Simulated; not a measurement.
# C₂HCl₃Zr: a spread of methods and bases

Aim: run C₂HCl₃Zr under a spread of inputs, and see what each costs and gives.

The runs use an electronic-structure code, Gaussian basis; the settings change from run to run.

**1. The geometry**

An earlier PBE0-D4 in a triple-zeta def2 set relaxation fixed the geometry. Zr takes a core potential in def2 sets; no spin-orbit term is included.

SMILES `C#[C][Zr]([Cl])([Cl])[Cl]`, 7 atoms, charge 0, spin multiplicity 1.

Atoms are counted from 1 here; the program's logs count them from 0.

Bond lengths: C1–C2 1.216 Å, C1–H7 1.068 Å, C2–Zr3 2.151 Å, Zr3–Cl4 2.320 Å, Zr3–Cl5 2.320 Å, Zr3–Cl6 2.320 Å. Angles: C2–C1–H7 180.0°, C1–C2–Zr3 180.0°, C2–Zr3–Cl4 108.1°, C2–Zr3–Cl5 108.1°, C2–Zr3–Cl6 108.1°, Cl4–Zr3–Cl5 110.8°, Cl4–Zr3–Cl6 110.8°, Cl5–Zr3–Cl6 110.8°.

**2. wB97X-V/def2-TZVPD**

Set apart from the defaults: high accuracy.

Contents of in.yaml:

```yaml
crystal:
  periodic: [false, false, false]
  atoms:
    - {symbol: C, position_ang: [1.848778, -1.264334, 0.254327]}
    - {symbol: C, position_ang: [0.851676, -0.582445, 0.117296]}
    - {symbol: Zr, position_ang: [-0.912151, 0.623705, -0.125441]}
    - {symbol: Cl, position_ang: [-2.674591, -0.778479, -0.680789]}
    - {symbol: Cl, position_ang: [-0.512559, 2.154367, -1.821961]}
    - {symbol: Cl, position_ang: [-1.325607, 1.710388, 1.881782]}
    - {symbol: H, position_ang: [2.724453, -1.863212, 0.374787]}
basis:
  gaussian: {orbitals: def2-TZVPD}
hamiltonian: {xc: {name: wB97X-V}}
accuracy: high
```

The run is started by

```console
dft run in.yaml --threads 4 --pin off --events-out ev --progress --plain --max-ram 10444MiB
```

The log of the run:

```text
Functional definition: wB97X-V
  name "wB97X-V"
  cite "Mardirossian & Head-Gordon, Phys. Chem. Chem. Phys. 16, 9904 (2014) doi:10.1039/C3CP54374A"
  cite "Becke, J. Chem. Phys. 107, 8554 (1997) doi:10.1063/1.475007"
  cite "Vydrov & Van Voorhis, J. Chem. Phys. 133, 244103 (2010) doi:10.1063/1.3521275"
  parameter omega = 0.3/bohr
  parameter cx = 0.167
  parameter cx1 = 0.603
  parameter cx2 = 1.194
  parameter css0 = 0.556
  parameter css1 = -0.257
  parameter cos0 = 1.219
  parameter cos1 = -1.850
  parameter b = 6.0
  parameter c = 0.01
  exchange = spin_sum(e_x_unif_sr(omega)*poly(b97_u_x, 1 - cx, cx1, cx2)) + cx*exact_x_sr(omega) + exact_x_lr(omega)
  correlation = spin_sum(e_c_pw_same_spin*poly(b97_u_same, css0, css1))
      + integral(e_c_pw_opposite_spin*poly(b97_u_opposite, cos0, cos1)) + vv10(b, c)
4045 factors; integrals over basis functions are off by at most 2.5e-8 eV
766 factors; integrals over basis functions are off by at most 1.8e-9 eV
mean field evaluation 1: about -40933.3514 eV, gradient 4.4e1 eV
mean field evaluation 2: about -40931.9628 eV, gradient 5.3e1 eV
mean field evaluation 4: about -40938.4215 eV, gradient 4.0e0 eV
mean field evaluation 8: about -40938.5873 eV, gradient 1.8e-1 eV
mean field evaluation 16: about -40938.5876 eV, gradient 8.8e-5 eV
mean field -40938.58756192 eV, -1504.4653437294 hartree, gradient 8.3e-8 eV, S^2 0.000000; 0 other end points of the search recorded, 0 dependent functions left out
reference -40938.58756161 eV, -1504.4653437179 hartree; 38, 38 occupied and 223, 223 virtual orbitals, 4045 factors
Total energy: -40938.58756161 eV, -1504.4653437179 hartree
```

Wall time 96 s (4 threads of Arm Neoverse V1, shared host); peak memory 2.6 GiB.

**3. revPBE/def2-TZVP**

Set apart from the defaults: atoms shaken by 0.08 Å, D4 dispersion.

Contents of in.yaml:

```yaml
crystal:
  periodic: [false, false, false]
  atoms:
    - {symbol: C, position_ang: [1.733473, -1.255033, 0.244382]}
    - {symbol: C, position_ang: [0.916056, -0.612240, 0.151208]}
    - {symbol: Zr, position_ang: [-0.891979, 0.597700, -0.043386]}
    - {symbol: Cl, position_ang: [-2.623679, -0.731818, -0.709941]}
    - {symbol: Cl, position_ang: [-0.549298, 2.097467, -1.901122]}
    - {symbol: Cl, position_ang: [-1.275535, 1.601750, 1.937347]}
    - {symbol: H, position_ang: [2.673515, -1.891412, 0.263844]}
basis:
  gaussian: {orbitals: def2-TZVP}
hamiltonian: {xc: {name: revPBE}, dispersion: d4}
output: {forces: true}
```

Same command.

The log of the run, shortened:

```text
Functional definition: revPBE
  name "revPBE"
  cite "Zhang & Yang, Phys. Rev. Lett. 80, 890 (1998) doi:10.1103/PhysRevLett.80.890"
  cite "Perdew, Burke & Ernzerhof, Phys. Rev. Lett. 77, 3865 (1996) doi:10.1103/PhysRevLett.77.3865"
[...]
1493 factors; their error is unknown
[...]
mean field -40936.88760467 eV, -1504.4028714524 hartree, gradient 2.0e-5 eV, S^2 0.000000; 0 other end points of the search recorded, 0 dependent functions left out
[...]
reference -40936.88768482 eV, -1504.4028743980 hartree; 38, 38 occupied and 181, 181 virtual orbitals, 1493 factors
Total energy: -40937.43763299 eV, -1504.4230846206 hartree
Atom 0 at     1.733473    -1.255033     0.244382 Å, force    25.141680   -19.168482     2.395723 eV/Å
Atom 1 at     0.916056    -0.612240     0.151208 Å, force   -23.572889    18.159788    -2.467966 eV/Å
Atom 2 at    -0.891979     0.597700    -0.043386 Å, force     1.218371     0.300333    -1.995012 eV/Å
Atom 3 at    -2.623679    -0.731818    -0.709941 Å, force    -0.664635    -0.591529    -0.099971 eV/Å
Atom 4 at    -0.549298     2.097467    -1.901122 Å, force    -0.069819    -0.426893     0.757017 eV/Å
Atom 5 at    -1.275535     1.601750     1.937347 Å, force    -0.280759     0.682169     1.308738 eV/Å
Atom 6 at     2.673515    -1.891412     0.263844 Å, force    -1.771950     1.044614     0.101471 eV/Å
Dipole moment:     0.157768    -0.198054     0.197431 e Å
```

Run time: 3.2 s. Hardware: 4 threads of Arm Neoverse V1, shared host.

Largest force 31.706 eV/Å, dipole 1.54 D.

**4. rPW86-PBE/ANO-RCC-VTZP**

Options: the search for lower states set to full.

Contents of in.yaml:

```yaml
crystal:
  periodic: [false, false, false]
  atoms:
    - {symbol: C, position_ang: [1.848778, -1.264334, 0.254327]}
    - {symbol: C, position_ang: [0.851676, -0.582445, 0.117296]}
    - {symbol: Zr, position_ang: [-0.912151, 0.623705, -0.125441]}
    - {symbol: Cl, position_ang: [-2.674591, -0.778479, -0.680789]}
    - {symbol: Cl, position_ang: [-0.512559, 2.154367, -1.821961]}
    - {symbol: Cl, position_ang: [-1.325607, 1.710388, 1.881782]}
    - {symbol: H, position_ang: [2.724453, -1.863212, 0.374787]}
basis:
  gaussian: {orbitals: ANO-RCC-VTZP}
hamiltonian: {xc: {name: rPW86-PBE}}
scf: {lower_state_search: full}
```

Launched as before.

The log of the run:

```text
Functional definition: rPW86-PBE
  name "rPW86-PBE"
  cite "Murray, Lee & Langreth, J. Chem. Theory Comput. 5, 2754 (2009) doi:10.1021/ct900365q"
  cite "Perdew, Burke & Ernzerhof, Phys. Rev. Lett. 77, 3865 (1996) doi:10.1103/PhysRevLett.77.3865"
  parent pbe
  exchange = rpw86_x
  correlation = pbe_c
2017 factors; their error is unknown
mean field evaluation 1: about -137757.4825 eV, gradient 6.0e1 eV
mean field evaluation 2: about -137619.6441 eV, gradient 2.0e2 eV
mean field evaluation 4: about -137760.5532 eV, gradient 5.0e1 eV
mean field evaluation 8: about -137766.7373 eV, gradient 6.6e-1 eV
mean field evaluation 16: about -137766.7057 eV, gradient 7.7e-4 eV
mean field evaluation 32: about -137766.2551 eV, gradient 1.3e1 eV
mean field evaluation 64: about -137766.7057 eV, gradient 1.2e-1 eV
mean field -137766.70566367 eV, -5062.8330515128 hartree, gradient 2.8e-5 eV, S^2 0.000000; 3 other end points of the search recorded, 0 dependent functions left out
reference -137766.70582000 eV, -5062.8330572579 hartree; 52, 52 occupied and 192, 192 virtual orbitals, 2017 factors
Total energy: -137766.70582000 eV, -5062.8330572579 hartree
Relativity: scalar
```

Run time: 40 s. Hardware: 4 threads of Arm Neoverse V1, shared host; peak memory 0.79 GiB.

**5. r2SCANh/def2-mTZVPP**

Set apart from the defaults: multiplicity 3, atoms shaken by 0.03 Å.

Contents of in.yaml:

```yaml
crystal:
  periodic: [false, false, false]
  atoms:
    - {symbol: C, position_ang: [1.902078, -1.218930, 0.234891]}
    - {symbol: C, position_ang: [0.879620, -0.596156, 0.141057]}
    - {symbol: Zr, position_ang: [-0.959504, 0.577135, -0.106236]}
    - {symbol: Cl, position_ang: [-2.697309, -0.818763, -0.621967]}
    - {symbol: Cl, position_ang: [-0.523124, 2.150881, -1.811353]}
    - {symbol: Cl, position_ang: [-1.323884, 1.687094, 1.904656]}
    - {symbol: H, position_ang: [2.725920, -1.848107, 0.434804]}
basis:
  gaussian: {orbitals: def2-mTZVPP}
magnetization: {spin_polarized: true, initial_magnetization: 2}
hamiltonian: {xc: {name: r2SCANh}}
```

Same command.

The log of the run, shortened:

```text
Functional definition: r2SCANh
  name "r2SCANh"
  cite "Bursch, Neugebauer, Ehlert & Grimme, J. Chem. Phys. 156, 134105 (2022) doi:10.1063/5.0086040"
  cite "Furness, Kaplan, Ning, Perdew & Sun, J. Phys. Chem. Lett. 11, 8208 (2020) doi:10.1021/acs.jpclett.0c02405"
  cite "Furness, Kaplan, Ning, Perdew & Sun, J. Phys. Chem. Lett. 11, 9248 (2020) doi:10.1021/acs.jpclett.0c03077"
  parent r2scan
[...]
1509 factors; integrals over basis functions are off by at most 1.1e-3 eV
[...]
mean field -40937.48382704 eV, -1504.4247822206 hartree, gradient 7.3e-6 eV, S^2 2.006979; 8 other end points of the search recorded, 0 dependent functions left out
reference -40937.48384606 eV, -1504.4247829196 hartree; 39, 37 occupied and 118, 120 virtual orbitals, 1509 factors
Total energy: -40937.48384606 eV, -1504.4247829196 hartree
```

It took 56 s on 4 threads of Arm Neoverse V1, shared host; peak memory 0.87 GiB.

⟨S²⟩ 2.007.

**6. r2SCAN0/STO-3G**

Set apart from the defaults: a grid of angular degree 23, D3(BJ) with three-body dispersion, high accuracy.

Contents of in.yaml:

```yaml
crystal:
  periodic: [false, false, false]
  atoms:
    - {symbol: C, position_ang: [1.848778, -1.264334, 0.254327]}
    - {symbol: C, position_ang: [0.851676, -0.582445, 0.117296]}
    - {symbol: Zr, position_ang: [-0.912151, 0.623705, -0.125441]}
    - {symbol: Cl, position_ang: [-2.674591, -0.778479, -0.680789]}
    - {symbol: Cl, position_ang: [-0.512559, 2.154367, -1.821961]}
    - {symbol: Cl, position_ang: [-1.325607, 1.710388, 1.881782]}
    - {symbol: H, position_ang: [2.724453, -1.863212, 0.374787]}
basis:
  gaussian: {orbitals: STO-3G, final_grid: {core_spheres: 8, valence_spheres: 7, degree: 23}}
hamiltonian: {xc: {name: r2SCAN0}, dispersion: d3bjatm}
accuracy: high
output: {forces: true}
```

Same command.

The log of the run, shortened:

```text
Functional definition: r2SCAN0
  name "r2SCAN0"
  cite "Bursch, Neugebauer, Ehlert & Grimme, J. Chem. Phys. 156, 134105 (2022) doi:10.1063/5.0086040"
  cite "Furness, Kaplan, Ning, Perdew & Sun, J. Phys. Chem. Lett. 11, 8208 (2020) doi:10.1021/acs.jpclett.0c02405"
  cite "Furness, Kaplan, Ning, Perdew & Sun, J. Phys. Chem. Lett. 11, 9248 (2020) doi:10.1021/acs.jpclett.0c03077"
  parent r2scan
[...]
1325 factors; integrals over basis functions are off by at most 1.1e-8 eV
[...]
mean field -134607.19210646 eV, -4946.7230698805 hartree, gradient 8.8e-9 eV, S^2 0.000000; 0 other end points of the search recorded, 0 dependent functions left out
[...]
reference -134607.19210674 eV, -4946.7230698910 hartree; 52, 52 occupied and 13, 13 virtual orbitals, 1325 factors
Total energy: -134607.28809778 eV, -4946.7265974964 hartree
Atom 0 at     1.848778    -1.264334     0.254327 Å, force    -0.339434     0.232097    -0.046280 eV/Å
Atom 1 at     0.851676    -0.582445     0.117296 Å, force    -0.417672     0.286333    -0.057755 eV/Å
Atom 2 at    -0.912151     0.623705    -0.125441 Å, force     0.009667    -0.010102     0.000625 eV/Å
Atom 3 at    -2.674591    -0.778479    -0.680789 Å, force     0.290377     0.235680     0.092296 eV/Å
Atom 4 at    -0.512559     2.154367    -1.821961 Å, force    -0.069064    -0.251604     0.282260 eV/Å
Atom 5 at    -1.325607     1.710388     1.881782 Å, force     0.065963    -0.177726    -0.334262 eV/Å
Atom 6 at     2.724453    -1.863212     0.374787 Å, force     0.460163    -0.314678     0.063115 eV/Å
Dipole moment:     0.314168    -0.215051     0.043267 e Å
```

It took 2.6 s on 4 threads of Arm Neoverse V1, shared host.

Largest force 0.561 eV/Å, dipole 1.84 D.

**7. LC-wPBE/def2-SVP**

Options: charge +1, multiplicity 2, relativity set to scalar, high accuracy.

in.yaml: that of step 6 with these lines changed.

```diff
@@ -11,5 +11,6 @@
 basis:
-  gaussian: {orbitals: STO-3G, final_grid: {core_spheres: 8, valence_spheres: 7, degree: 23}}
-hamiltonian: {xc: {name: r2SCAN0}, dispersion: d3bjatm}
+  gaussian: {orbitals: def2-SVP}
+total_charge: 1
+magnetization: {spin_polarized: true, initial_magnetization: 1}
+hamiltonian: {xc: {name: LC-wPBE}, pseudopotentials: {relativity: scalar}}
 accuracy: high
-output: {forces: true}
```

The command is unchanged.

The log of the run, shortened:

```text
Functional definition: LC-wPBE
  name "LC-wPBE"
  cite "Vydrov & Scuseria, J. Chem. Phys. 125, 234109 (2006) doi:10.1063/1.2409292"
  cite "Heyd & Scuseria, J. Chem. Phys. 120, 7274 (2004) doi:10.1063/1.1668634"
  cite "Ernzerhof & Perdew, J. Chem. Phys. 109, 3313 (1998) doi:10.1063/1.476928"
  cite "Perdew, Burke & Ernzerhof, Phys. Rev. Lett. 77, 3865 (1996) doi:10.1103/PhysRevLett.77.3865"
  parent pbe
[...]
2446 factors; integrals over basis functions are off by at most 3.3e-9 eV
708 factors; integrals over basis functions are off by at most 1.5e-9 eV
[...]
mean field -41009.67511599 eV, -1507.0777631565 hartree, gradient 3.7e-8 eV, S^2 0.752701; 2 other end points of the search recorded, 0 dependent functions left out
reference -41009.67511599 eV, -1507.0777631565 hartree; 38, 37 occupied and 80, 81 virtual orbitals, 2446 factors
Total energy: -41009.67511599 eV, -1507.0777631565 hartree
Relativity: scalar
```

It took 82 s on 4 threads of Arm Neoverse V1, shared host; peak memory 0.85 GiB.

⟨S²⟩ 0.753.

**8. RPA/cc-pVTZ-DK**

This run has the search for lower states set to full.

in.yaml: that of step 7 with these lines changed.

```diff
@@ -11,6 +11,5 @@
 basis:
-  gaussian: {orbitals: def2-SVP}
-total_charge: 1
-magnetization: {spin_polarized: true, initial_magnetization: 1}
-hamiltonian: {xc: {name: LC-wPBE}, pseudopotentials: {relativity: scalar}}
-accuracy: high
+  gaussian: {orbitals: cc-pVTZ-DK}
+hamiltonian: {xc: {name: PBE0}}
+correlation: {method: rpa}
+scf: {lower_state_search: full}
```

Same command.

The log of the run, shortened:

```text
Functional definition: PBE0
  name "PBE0"
  cite "Adamo & Barone, J. Chem. Phys. 110, 6158 (1999) doi:10.1063/1.478522"
  cite "Perdew, Burke & Ernzerhof, Phys. Rev. Lett. 77, 3865 (1996) doi:10.1103/PhysRevLett.77.3865"
  parent pbe
[...]
1606 factors; integrals over basis functions are off by at most 8.8e-4 eV
[...]
mean field -137675.21942189 eV, -5059.4709941391 hartree, gradient 1.2e-6 eV, S^2 0.000000; 3 other end points of the search recorded, 0 dependent functions left out
31 core orbitals not correlated: weight in the atoms' cores, before any rotation towards them, 1.000 or more for the frozen orbitals, at most 0.000 for the correlated occupied ones
reference -137568.72099421 eV, -5055.5572491091 hartree; 21, 21 occupied and 201, 201 virtual orbitals, 1606 factors
Total energy: -137615.84049860 eV, -5057.2888589564 hartree
Relativity: scalar
```

Wall time 26 s (4 threads of Arm Neoverse V1, shared host); peak memory 0.95 GiB.

**9. wB97X/def2-SVP**

Set apart from the defaults: atoms shaken by 0.15 Å, a grid of angular degree 47, the search for lower states set to full.

Contents of in.yaml:

```yaml
crystal:
  periodic: [false, false, false]
  atoms:
    - {symbol: C, position_ang: [1.901276, -1.413643, 0.162617]}
    - {symbol: C, position_ang: [0.649249, -0.621642, 0.282659]}
    - {symbol: Zr, position_ang: [-0.922424, 0.656919, -0.191254]}
    - {symbol: Cl, position_ang: [-2.996078, -0.729820, -0.249645]}
    - {symbol: Cl, position_ang: [-0.341208, 1.882588, -1.655281]}
    - {symbol: Cl, position_ang: [-1.413657, 1.602044, 2.022317]}
    - {symbol: H, position_ang: [2.384196, -1.720523, 0.213005]}
basis:
  gaussian: {orbitals: def2-SVP, final_grid: {core_spheres: 20, valence_spheres: 16, degree: 47}}
hamiltonian: {xc: {name: wB97X}}
scf: {lower_state_search: full}
output: {forces: true}
```

The command is unchanged.

The log of the run, shortened:

```text
Functional definition: wB97X
  name "wB97X"
  cite "Chai & Head-Gordon, J. Chem. Phys. 128, 084106 (2008) doi:10.1063/1.2834918"
  cite "Becke, J. Chem. Phys. 107, 8554 (1997) doi:10.1063/1.475007"
[...]
  # The coefficients of nought are those of the uniform gas.
[...]
      + exact_x_lr(omega)
[...]
      + integral(e_c_pw_opposite_spin*poly(b97_u_opposite, 1, cos1, cos2, cos3, cos4))
1145 factors; integrals over basis functions are off by at most 9.1e-4 eV
261 factors; integrals over basis functions are off by at most 1.3e-5 eV
[...]
mean field -40909.14623291 eV, -1503.3833948440 hartree, gradient 1.4e-5 eV, S^2 0.000000; 3 other end points of the search recorded, 0 dependent functions left out
[...]
reference -40909.14616541 eV, -1503.3833923636 hartree; 38, 38 occupied and 80, 80 virtual orbitals, 1145 factors
Total energy: -40909.14616541 eV, -1503.3833923636 hartree
Atom 0 at     1.901276    -1.413643     0.162617 Å, force  -102.127433    65.051277    -7.833514 eV/Å
Atom 1 at     0.649249    -0.621642     0.282659 Å, force    12.949971    -8.233319    -1.274297 eV/Å
Atom 2 at    -0.922424     0.656919    -0.191254 Å, force    -6.256104    -6.834554    10.122703 eV/Å
Atom 3 at    -2.996078    -0.729820    -0.249645 Å, force     1.367560     0.905271    -0.526472 eV/Å
Atom 4 at    -0.341208     1.882588    -1.655281 Å, force     3.124413     6.830211    -8.170577 eV/Å
Atom 5 at    -1.413657     1.602044     2.022317 Å, force     0.524961    -0.102522    -1.430905 eV/Å
Atom 6 at     2.384196    -1.720523     0.213005 Å, force    90.416633   -57.616364     9.113062 eV/Å
Dipole moment:     0.646932     0.210445    -0.672935 e Å
```

Wall time 10 s (4 threads of Arm Neoverse V1, shared host).

Largest force 121.339 eV/Å, dipole 4.60 D.

**10. All runs side by side**

```tsv
level	charge	multiplicity	geometry	functions	energy (eV)	time
wB97X-V/def2-TZVPD	0	1	relaxed	261	-40938.588	96 s
revPBE/def2-TZVP	0	1	shaken	219	-40937.438	3.2 s
rPW86-PBE/ANO-RCC-VTZP	0	1	relaxed	244	-137766.706	40 s
r2SCANh/def2-mTZVPP	0	3	shaken	157	-40937.484	56 s
r2SCAN0/STO-3G	0	1	relaxed	65	-134607.288	2.6 s
LC-wPBE/def2-SVP	1	2	relaxed	118	-41009.675	82 s
RPA/cc-pVTZ-DK	0	1	relaxed	253	-137615.840	26 s
wB97X/def2-SVP	0	1	shaken	118	-40909.146	10 s
```

**11. Outcome**

```
                                         quantity                     value
                                             runs                         8
                                         quickest     r2SCAN0/STO-3G, 2.6 s
                                          slowest  wB97X-V/def2-TZVPD, 96 s
spread of total energies, same state and geometry                96828.1 eV
```

Run time spans a factor of 37, from r2SCAN0/STO-3G to wB97X-V/def2-TZVPD. The jobs differ in tasks and options as well as level. Total energies at one charge and spin differ by 96828 eV between levels, so only differences within one level mean anything. Some of these runs are scalar-relativistic and others not, which shifts the totals of all-electron atoms past neon by several eV an atom and more; core potentials, where a basis has them, take the core out of the total altogether. At the PBE0-D4/def2-TZVP geometry and in the same state, the sound runs without point charges leave forces up to 0.56 eV/Å (r2SCAN0/STO-3G), against 121.3 eV/Å where the atoms were moved.
